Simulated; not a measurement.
# Ta2O5: interstitial B

Aim: put interstitial B into a supercell of Ta2O5 (P2/m host), relax it, and see where its spin, its levels and any extra charge sit.

Method: DFT PBE, scalar-relativistic, plane waves, PAW.

## (1) The structure to begin with

It takes space group P2/m (No. 10, monoclinic). Conventional cell: a = 3.841 Å, b = 3.863 Å, c = 6.778 Å, α = 90.00°, β = 105.57°, γ = 90.00°. Around Ta (site symmetry m) lie 6 O at 1.90 to 2.21 Å. Around O (site symmetry m) lie 2 Ta at 1.93 Å. Around O (site symmetry m) lie 3 Ta at 1.98 to 2.21 Å. Around O (site symmetry 2/m) lie 2 Ta at 1.90 Å.

Coordinates:

```
Ta O
1.0
     2.02247   -3.86272    6.52896
    -5.66035    3.86272    6.52896
    -7.68282   -7.72543    0.00000
Ta O
16 40
Direct
  0.55804 0.23327 0.83762
  0.05804 0.73327 0.83762
  0.30804 0.48327 0.58762
  0.80804 0.98327 0.58762
  0.05804 0.73327 0.33762
  0.55804 0.23327 0.33762
  0.80804 0.98327 0.08762
  0.30804 0.48327 0.08762
  0.19196 0.01673 0.91238
  0.69196 0.51673 0.91238
  0.94196 0.26673 0.66238
  0.44196 0.76673 0.66238
  0.69196 0.51673 0.41238
  0.19196 0.01673 0.41238
  0.44196 0.76673 0.16238
  0.94196 0.26673 0.16238
  0.43970 0.35863 0.70947
  0.93970 0.85863 0.70947
  0.18970 0.60863 0.45947
  0.68970 0.10863 0.45947
  0.93970 0.85863 0.20947
  0.43970 0.35863 0.20947
  0.68970 0.10863 0.95947
  0.18970 0.60863 0.95947
  0.06030 0.14137 0.79053
  0.56030 0.64137 0.79053
  0.81030 0.39137 0.54053
  0.31030 0.89137 0.54053
  0.56030 0.64137 0.29053
  0.06030 0.14137 0.29053
  0.31030 0.89137 0.04053
  0.81030 0.39137 0.04053
  0.48275 0.38787 0.95256
  0.98275 0.88787 0.95256
  0.23275 0.63787 0.70256
  0.73275 0.13787 0.70256
  0.98275 0.88787 0.45256
  0.48275 0.38787 0.45256
  0.73275 0.13787 0.20256
  0.23275 0.63787 0.20256
  0.26725 0.86213 0.79744
  0.76725 0.36213 0.79744
  0.01725 0.11213 0.54744
  0.51725 0.61213 0.54744
  0.76725 0.36213 0.29744
  0.26725 0.86213 0.29744
  0.51725 0.61213 0.04744
  0.01725 0.11213 0.04744
  0.37500 0.12500 0.87500
  0.87500 0.62500 0.87500
  0.12500 0.37500 0.62500
  0.62500 0.87500 0.62500
  0.87500 0.62500 0.37500
  0.37500 0.12500 0.37500
  0.62500 0.87500 0.12500
  0.12500 0.37500 0.12500
```

The runs take a perfect supercell of 56 atoms; the defect goes to fractional position (0.750, 0.917, 0.833).

## (2) The perfect supercell

input.yaml reads:

```yaml
crystal:
  lattice:
    - [2.022466, -3.862716, 6.528959]
    - [-5.66035, 3.862716, 6.528959]
    - [-7.682816, -7.725432, 1.0e-06]
  atoms:
    - { symbol: Ta, position: [0.55804, 0.233274, 0.837617] }
    - { symbol: Ta, position: [0.05804, 0.733274, 0.837617] }
    - { symbol: Ta, position: [0.30804, 0.483274, 0.587617] }
    - { symbol: Ta, position: [0.80804, 0.983274, 0.587617] }
    - { symbol: Ta, position: [0.05804, 0.733274, 0.337617] }
    - { symbol: Ta, position: [0.55804, 0.233274, 0.337617] }
    - { symbol: Ta, position: [0.80804, 0.983274, 0.087617] }
    - { symbol: Ta, position: [0.30804, 0.483274, 0.087617] }
    - { symbol: Ta, position: [0.19196, 0.016726, 0.912383] }
    - { symbol: Ta, position: [0.69196, 0.516726, 0.912383] }
    - { symbol: Ta, position: [0.94196, 0.266726, 0.662383] }
    - { symbol: Ta, position: [0.44196, 0.766726, 0.662383] }
    - { symbol: Ta, position: [0.69196, 0.516726, 0.412383] }
    - { symbol: Ta, position: [0.19196, 0.016726, 0.412383] }
    - { symbol: Ta, position: [0.44196, 0.766726, 0.162383] }
    - { symbol: Ta, position: [0.94196, 0.266726, 0.162383] }
    - { symbol: O, position: [0.439696, 0.358634, 0.709469] }
    - { symbol: O, position: [0.939696, 0.858634, 0.709469] }
    - { symbol: O, position: [0.189696, 0.608634, 0.459469] }
    - { symbol: O, position: [0.689696, 0.108634, 0.459469] }
    - { symbol: O, position: [0.939696, 0.858634, 0.209469] }
    - { symbol: O, position: [0.439696, 0.358634, 0.209469] }
    - { symbol: O, position: [0.689696, 0.108634, 0.959469] }
    - { symbol: O, position: [0.189696, 0.608634, 0.959469] }
    - { symbol: O, position: [0.060304, 0.141366, 0.790531] }
    - { symbol: O, position: [0.560304, 0.641366, 0.790531] }
    - { symbol: O, position: [0.810304, 0.391366, 0.540531] }
    - { symbol: O, position: [0.310304, 0.891366, 0.540531] }
    - { symbol: O, position: [0.560304, 0.641366, 0.290531] }
    - { symbol: O, position: [0.060304, 0.141366, 0.290531] }
    - { symbol: O, position: [0.310304, 0.891366, 0.040531] }
    - { symbol: O, position: [0.810304, 0.391366, 0.040531] }
    - { symbol: O, position: [0.482751, 0.387871, 0.95256] }
    - { symbol: O, position: [0.982751, 0.887871, 0.95256] }
    - { symbol: O, position: [0.232751, 0.637871, 0.70256] }
    - { symbol: O, position: [0.732751, 0.137871, 0.70256] }
    - { symbol: O, position: [0.982751, 0.887871, 0.45256] }
    - { symbol: O, position: [0.482751, 0.387871, 0.45256] }
    - { symbol: O, position: [0.732751, 0.137871, 0.20256] }
    - { symbol: O, position: [0.232751, 0.637871, 0.20256] }
    - { symbol: O, position: [0.267249, 0.862129, 0.79744] }
    - { symbol: O, position: [0.767249, 0.362129, 0.79744] }
    - { symbol: O, position: [0.017249, 0.112129, 0.54744] }
    - { symbol: O, position: [0.517249, 0.612129, 0.54744] }
    - { symbol: O, position: [0.767249, 0.362129, 0.29744] }
    - { symbol: O, position: [0.267249, 0.862129, 0.29744] }
    - { symbol: O, position: [0.517249, 0.612129, 0.04744] }
    - { symbol: O, position: [0.017249, 0.112129, 0.04744] }
    - { symbol: O, position: [0.375, 0.125, 0.875] }
    - { symbol: O, position: [0.875, 0.625, 0.875] }
    - { symbol: O, position: [0.125, 0.375, 0.625] }
    - { symbol: O, position: [0.625, 0.875, 0.625] }
    - { symbol: O, position: [0.875, 0.625, 0.375] }
    - { symbol: O, position: [0.375, 0.125, 0.375] }
    - { symbol: O, position: [0.625, 0.875, 0.125] }
    - { symbol: O, position: [0.125, 0.375, 0.125] }
basis:
  ecutwfc: 420
  fft_grid_basis: typed
kpoints:
  mp_grid: { grid: [2, 1, 1] }
hamiltonian:
  xc: pbe
  pseudopotentials: { kind: paw }
scf:
  occupations: { method: gaussian, width: 0.05 }
output:
  forces: true
  stress: false
  eigenvalues: true
  bader: false
  write_density: true
  volumetric_format: npy
```

Command:

```bash
$ dft run input.yaml --threads 8 --pin off --max-ram 16384MiB --backend cpu --events-out ev --progress --plain --runs-dir out
```

Standard output (excerpt; [...] marks lines left out):

```text
Warning: RAYON_NUM_THREADS=8 ignored (pool sized by the plan → 8); use --threads N
[...]
Pseudopotentials: kind: paw
Pseudopotential: Ta, paw, valence charge 13, recommended cutoff 420 eV (normal), Ta.paw
Pseudopotential: O, paw, valence charge 6, recommended cutoff 420 eV (normal), O.paw
Functional definition: PBE
[...]
Crystal: 56 atoms, lattice volume = 775.028 Å³
Basis set: ecut = 420 eV, 15167 PW (Γ), exchange–correlation on 108×128×150 points (8 copies of the dense FFT grid, shifted against one another)
Bands: 280, of which v1, the nominal top of the filled ones, is band 224 counted from 1 (223 counted from 0)
Symmetry: 16 space group operations
Space group: P2/m (ITA 10), of the structure as read, at distance tolerance 9.2e-5 Å
[...]
SCF iter   9: F=-181673.198082 eV  HF=-181673.198082 eV  |F-HF|=1.82e-8  |Δ(HF+E_count)|=   1.56e-8  Δρ=1.12e-6  dr2=1.21e-8  ethr=2.23e-11  ⟨swp⟩=10.0  Hψ=1937  notcnv=0
[...]
SCF converged after 9 iterations
Free energy (F): -181673.198082 eV
[...]
E sigma→0 (E₀):  -181673.198082 eV
Fermi energy:    8.242387 eV
[...]
--- Forces (eV/Å), atoms counted from 1 ---
  atom   1  Ta    -0.04041182     0.00428896     0.02447621
  atom   2  Ta    -0.04041182     0.00428896     0.02447621
  atom   3  Ta    -0.04041182     0.00428896     0.02447621
  atom   4  Ta    -0.04041182     0.00428896     0.02447621
  atom   5  Ta    -0.04041182     0.00428896     0.02447621
  atom   6  Ta    -0.04041182     0.00428896     0.02447621
  atom   7  Ta    -0.04041182     0.00428896     0.02447621
  atom   8  Ta    -0.04041182     0.00428896     0.02447621
[...]
--- Band table (eV) ---
[...]
```

It took 4.9 s on 8 threads of Arm Neoverse V2, shared host; peak memory 2.2 GiB.

## (3) Relaxing the defect cell

Atoms within 3.2 Å of the site are nudged at random by about 0.03 Å, and the nearest get small starting moments, so that symmetry and spin can break.

Changes to input.yaml since step 2:

```diff
@@ -6,9 +6,9 @@
   atoms:
-    - { symbol: Ta, position: [0.55804, 0.233274, 0.837617] }
-    - { symbol: Ta, position: [0.05804, 0.733274, 0.837617] }
+    - { symbol: Ta, position: [0.5522207472, 0.2370693673, 0.8409917228] }
+    - { symbol: Ta, position: [0.0510100057, 0.734525985, 0.8415010283] }
     - { symbol: Ta, position: [0.30804, 0.483274, 0.587617] }
-    - { symbol: Ta, position: [0.80804, 0.983274, 0.587617] }
+    - { symbol: Ta, position: [0.8100924373, 0.9830856091, 0.5894337036] }
     - { symbol: Ta, position: [0.05804, 0.733274, 0.337617] }
     - { symbol: Ta, position: [0.55804, 0.233274, 0.337617] }
-    - { symbol: Ta, position: [0.80804, 0.983274, 0.087617] }
+    - { symbol: Ta, position: [0.8048538663, 0.9817020661, 0.0895258539] }
     - { symbol: Ta, position: [0.30804, 0.483274, 0.087617] }
@@ -23,3 +23,3 @@
     - { symbol: O, position: [0.439696, 0.358634, 0.709469] }
-    - { symbol: O, position: [0.939696, 0.858634, 0.709469] }
+    - { symbol: O, position: [0.9384481509, 0.8625299661, 0.7075442908], spin: 0.5 }
     - { symbol: O, position: [0.189696, 0.608634, 0.459469] }
@@ -28,3 +28,3 @@
     - { symbol: O, position: [0.439696, 0.358634, 0.209469] }
-    - { symbol: O, position: [0.689696, 0.108634, 0.959469] }
+    - { symbol: O, position: [0.6834993058, 0.1133173008, 0.9629876623], spin: 0.5 }
     - { symbol: O, position: [0.189696, 0.608634, 0.959469] }
@@ -39,5 +39,5 @@
     - { symbol: O, position: [0.482751, 0.387871, 0.95256] }
-    - { symbol: O, position: [0.982751, 0.887871, 0.95256] }
+    - { symbol: O, position: [0.9795711536, 0.8896111696, 0.9499182878], spin: 0.5 }
     - { symbol: O, position: [0.232751, 0.637871, 0.70256] }
-    - { symbol: O, position: [0.732751, 0.137871, 0.70256] }
+    - { symbol: O, position: [0.733145056, 0.1333389879, 0.7031234577], spin: 0.5 }
     - { symbol: O, position: [0.982751, 0.887871, 0.45256] }
@@ -54,10 +54,13 @@
     - { symbol: O, position: [0.017249, 0.112129, 0.04744] }
-    - { symbol: O, position: [0.375, 0.125, 0.875] }
-    - { symbol: O, position: [0.875, 0.625, 0.875] }
+    - { symbol: O, position: [0.3760522145, 0.122613594, 0.8822666061] }
+    - { symbol: O, position: [0.8794565469, 0.6219505129, 0.8761224914] }
     - { symbol: O, position: [0.125, 0.375, 0.625] }
-    - { symbol: O, position: [0.625, 0.875, 0.625] }
+    - { symbol: O, position: [0.6261883667, 0.8763691862, 0.6256031908] }
     - { symbol: O, position: [0.875, 0.625, 0.375] }
     - { symbol: O, position: [0.375, 0.125, 0.375] }
-    - { symbol: O, position: [0.625, 0.875, 0.125] }
+    - { symbol: O, position: [0.6294822196, 0.8755449422, 0.1185079677] }
     - { symbol: O, position: [0.125, 0.375, 0.125] }
+    - { symbol: B, position: [0.7596424787, 0.9169200041, 0.8321325856], spin: 0.5 }
+magnetization:
+  spin_polarized: true
 basis:
@@ -75,5 +78,10 @@
   stress: false
-  eigenvalues: true
+  eigenvalues: false
   bader: false
-  write_density: true
+  write_density: false
   volumetric_format: npy
+  populations: true
+relax:
+  adjacent_minimum: "off"
+  max_steps: 30
+  f_tol: 0.05
```

Command:

```bash
$ dft run input.yaml --threads 8 --pin off --max-ram 16384MiB --backend cpu --events-out ev --progress --plain --runs-dir out
```

Standard output:

```text
settings of this run that can trade accuracy for cost: output.eigenvalues: false. Do not mix this run's numbers with those of runs without the same settings; the input reference describes each key
Warning: RAYON_NUM_THREADS=8 ignored (pool sized by the plan → 8); use --threads N
Engine: dft, aarch64-unknown-linux-gnu
Pseudopotentials: kind: paw
Pseudopotential: Ta, paw, valence charge 13, recommended cutoff 420 eV (normal), Ta.paw
Pseudopotential: O, paw, valence charge 6, recommended cutoff 420 eV (normal), O.paw
Pseudopotential: B, paw, valence charge 3, recommended cutoff 420 eV (normal), B.paw
Functional definition: PBE
  parameter kappa = 0.804
  parameter beta = 0.06672455060314922
  exchange = pbe_x(kappa = kappa, mu = beta*pi^2/3)
  correlation = pbe_c(beta = beta)
Crystal: 57 atoms, lattice volume = 775.028 Å³
Basis set: ecut = 420 eV, 15167 PW (Γ), exchange–correlation on 108×128×150 points (8 copies of the dense FFT grid, shifted against one another)
Bands: 284, of which v1, the nominal top of the filled ones, is band 226 counted from 1 (225 counted from 0)
Symmetry: 1 space group operations
Space group: P1 (ITA 1), of the structure as read, at distance tolerance 9.2e-5 Å
Magnetic group: BNS 1.1 (UNI 1), of the structure as read, at distance tolerance 9.2e-5 Å
k-points: 2
Non-local potential: Ta, projectors of the file, l = 0: 3, l = 1: 2, l = 2: 2, l = 3: 1
Non-local potential: O, projectors of the file, l = 0: 2, l = 1: 2, l = 2: 1
Non-local potential: B, projectors of the file, l = 0: 2, l = 1: 2, l = 2: 1
PAW form: soft (Blöchl's): semilocal exchange-correlation on the pseudo side does not see the compensation charge
PAW one-centre angular grid: Ta, 590 points (default); XC on 64 Gauss nodes
PAW one-centre angular grid: O, 110 points (default); XC on 64 Gauss nodes
PAW one-centre angular grid: B, 110 points (default); XC on 64 Gauss nodes
Initial density: superposition of atomic densities (chi_scale 0.1, normalization cell, long waves kept (reshape's long-wave potential 0.13 eV rms))
Starting moments: Σ|m| = 2.5 μB on 5 of 57 sites
Initial wavefunctions: pseudopotential atomic-orbital guess
Functional: x = pbe(κ = 0.804, μ = 0.2195149727645171), c = pbe(β = 0.06672455060314922)
SCF iter   1: F=—  HF=-181821.158848 eV  |F-HF|=—  |Δ(HF+E_count)|=         —  Δρ=3.77e-2 (↑3.77e-2 ↓3.69e-2)  dr2=3.83e1  dr2_m=5.71e-1  M=0.002 μB ∫|m|=0.739 μB  β_m=0.30  ethr=3.10e-3  ⟨swp⟩=6.0  Hψ=4203  notcnv=0  defer=101
Mixer restart at iter 1: flushing history
preconditioner: auto → Resta (q_TF=auto, 2.493 Å⁻¹)  ε∞=5.1  [insulator: Δε(μ)=0.201 eV  Ē_g=11.834 eV  σ=0.050 eV  W_gap=1.00  n_scr=206 (ndim 8)  ℏωp=24.0 eV  f_vac=0.076  D(μ)=0.21/eV (n_scr^D=0)  ε∞_Penn≈5.1]
spin=Collinear: Resta preconditioning applied to the charge; magnetization (m = ρ↑ − ρ↓) channel mixes plain (no charge-response kernel on spin).
SCF iter   2: F=—  HF=-181817.746411 eV  |F-HF|=—  |Δ(HF+E_count)|=    3.41e0  Δρ=2.31e-2 (↑2.19e-2 ↓2.31e-2)  dr2=1.19e1  dr2_m=3.39e-1  M=0.001 μB ∫|m|=0.552 μB  β_m=0.45  ethr=3.10e-3  ⟨swp⟩=2.0  Hψ=1792  notcnv=0  defer=195
SCF iter   3: F=—  HF=-181821.606194 eV  |F-HF|=—  |Δ(HF+E_count)|=    3.86e0  Δρ=1.15e-2 (↑9.92e-3 ↓1.15e-2)  dr2=3.01e0  dr2_m=8.34e-2  M=0.001 μB ∫|m|=0.311 μB  β_m=0.64  ethr=2.64e-3  ⟨swp⟩=2.8  Hψ=1699  notcnv=0  defer=195
SCF iter   4: F=—  HF=-181822.967131 eV  |F-HF|=—  |Δ(HF+E_count)|=    1.36e0  Δρ=3.43e-3 (↑3.43e-3 ↓3.15e-3)  dr2=2.89e-1  dr2_m=7.41e-4  M=0.000 μB ∫|m|=0.077 μB  β_m=0.70  ethr=6.67e-4  ⟨swp⟩=2.0  Hψ=1864  notcnv=0  defer=195
SCF iter   5: F=—  HF=-181823.065436 eV  |F-HF|=—  |Δ(HF+E_count)|=         —  Δρ=1.45e-3 (↑1.45e-3 ↓1.44e-3)  dr2=8.75e-2  dr2_m=1.32e-4  M=0.000 μB ∫|m|=0.042 μB  β_m=0.70  ethr=6.40e-5  ⟨swp⟩=2.2  Hψ=1954  notcnv=0  defer=193
SCF iter   6: F=—  HF=-181823.096582 eV  |F-HF|=—  |Δ(HF+E_count)|=   3.11e-2  Δρ=5.92e-4 (↑5.92e-4 ↓5.84e-4)  dr2=1.92e-2  dr2_m=1.36e-5  M=0.000 μB ∫|m|=0.020 μB  β_m=0.83  ethr=1.94e-5  ⟨swp⟩=2.0  Hψ=1646  notcnv=0  defer=193
[... 134 lines left out ...]
    - { symbol: O, position: [0.31323407773656864, 0.8916764782667702, 0.03940542582576009] }
    - { symbol: O, position: [0.8145418020066237, 0.39366626563043927, 0.04087126803255625] }
    - { symbol: O, position: [0.48946109668389404, 0.3866762377509452, 0.9573221157577236] }
    - { symbol: O, position: [0.9900967889797971, 0.879523992811369, 0.9609982501627468] }
    - { symbol: O, position: [0.22080514664023837, 0.6502055013458904, 0.694115239060028] }
    - { symbol: O, position: [0.7221112730272247, 0.1462290315251265, 0.6944730223340192] }
    - { symbol: O, position: [0.9897792560838232, 0.8795267506206434, 0.46390772296500393] }
    - { symbol: O, position: [0.48578560981979957, 0.3825819020146856, 0.45779630920068703] }
    - { symbol: O, position: [0.7299268599185093, 0.14424111822168043, 0.19908780700267492] }
    - { symbol: O, position: [0.22799685921016283, 0.6420573540171403, 0.19791333694482444] }
    - { symbol: O, position: [0.2650991360573016, 0.8618364168150197, 0.7954372073776566] }
    - { symbol: O, position: [0.7698693866772421, 0.3620792434988247, 0.7979321883194636] }
    - { symbol: O, position: [0.015534233550220863, 0.10686377215051546, 0.5502108456724579] }
    - { symbol: O, position: [0.5153110631794898, 0.613304353916989, 0.5460400228178747] }
    - { symbol: O, position: [0.7682161401057833, 0.36174953514842967, 0.29820161793025357] }
    - { symbol: O, position: [0.26811955961880796, 0.8615605810762885, 0.2990781214108627] }
    - { symbol: O, position: [0.5203369884100494, 0.614470598925519, 0.04586302138320841] }
    - { symbol: O, position: [0.018986909246151373, 0.11348006331755328, 0.04731180052435778] }
    - { symbol: O, position: [0.36516302857811916, 0.136967123126899, 0.8799743379466435] }
    - { symbol: O, position: [0.8952917223497325, 0.6109132976573675, 0.8691739825561257] }
    - { symbol: O, position: [0.1294515370996004, 0.37020797620276, 0.6271356258469646] }
    - { symbol: O, position: [0.635744110225706, 0.8694224239873726, 0.6056867733448135] }
    - { symbol: O, position: [0.8737461182598422, 0.6272627230423933, 0.37110731185112267] }
    - { symbol: O, position: [0.37722565956592147, 0.12719387163414067, 0.37367224466985244] }
    - { symbol: O, position: [0.6207287293229582, 0.8820312719478931, 0.13586480459964112] }
    - { symbol: O, position: [0.12892299533300614, 0.3761490165803906, 0.125101677934631] }
    - { symbol: B, position: [0.7213238517418488, 0.8723503170999077, 0.8258822420638127] }
--- Löwdin populations: 57 sites ---
  site symbol       q [e]    m [muB]
     0     Ta     11.2567     0.0000
     1     Ta     11.2680     0.0000
     2     Ta     11.2524     0.0000
     3     Ta     11.2667    -0.0000
     4     Ta     11.2542     0.0000
     5     Ta     11.2506    -0.0000
     6     Ta     11.2604     0.0000
     7     Ta     11.2498     0.0000
     8     Ta     11.2457    -0.0000
     9     Ta     11.2473    -0.0000
    10     Ta     11.2499    -0.0000
    11     Ta     11.2560    -0.0000
    12     Ta     11.2474    -0.0000
    13     Ta     11.2497    -0.0000
    14     Ta     11.2433    -0.0000
    15     Ta     11.2425    -0.0000
    16      O      6.6589     0.0000
    17      O      6.5100    -0.0000
    18      O      6.6596    -0.0000
    19      O      6.5753     0.0000
    20      O      6.6578     0.0000
    21      O      6.6109    -0.0000
    22      O      6.6439    -0.0000
    23      O      6.5749     0.0000
    24      O      6.6672     0.0000
    25      O      6.6502     0.0000
    26      O      6.6666     0.0000
    27      O      6.6563    -0.0000
    28      O      6.6639    -0.0000
    29      O      6.6699    -0.0000
    30      O      6.6506     0.0000
    31      O      6.6516    -0.0000
    32      O      6.6732    -0.0000
    33      O      6.6844    -0.0000
    34      O      6.6806    -0.0000
    35      O      6.6883    -0.0000
    36      O      6.6780     0.0000
    37      O      6.6779    -0.0000
    38      O      6.6736    -0.0000
    39      O      6.6768    -0.0000
    40      O      6.6917     0.0000
    41      O      6.6679     0.0000
    42      O      6.6877    -0.0000
    43      O      6.6712     0.0000
    44      O      6.6787     0.0000
    45      O      6.6749     0.0000
    46      O      6.6813     0.0000
    47      O      6.6696    -0.0000
    48      O      6.6037    -0.0000
    49      O      6.6124     0.0000
    50      O      6.6123    -0.0000
    51      O      6.6074     0.0000
    52      O      6.6092    -0.0000
    53      O      6.6145     0.0000
    54      O      6.6012    -0.0000
    55      O      6.6188     0.0000
    56      B      3.0312     0.0000
  spilling = 0.004491 (of n_electrons = 451.000000)
settings of this run that can trade accuracy for cost: output.eigenvalues: false. Do not mix this run's numbers with those of runs without the same settings; the input reference describes each key
```

Run time: 3.3 min. Hardware: 8 threads of Arm Neoverse V2, shared host; peak memory 3.5 GiB.

| step | energy from step 1 (eV) | largest force component (eV/Å) |
| --- | --- | --- |
| 1 | 0.000 | 4.508 |
| 2 | -0.786 | 1.746 |
| 3 | -1.529 | 1.990 |
| 4 | -1.662 | 5.491 |
| 5 | -2.105 | 1.382 |
| 6 | -2.190 | 1.306 |
| 7 | -2.326 | 0.829 |
| 8 | -2.203 | 2.327 |
| 9 | -2.400 | 0.157 |
| 10 | -2.414 | 0.236 |
| 11 | -2.424 | 0.081 |
| 12 | -2.426 | 0.088 |
| 13 | -2.428 | 0.055 |
| 14 | -2.430 | 0.048 |

[end of part 1 of 3]
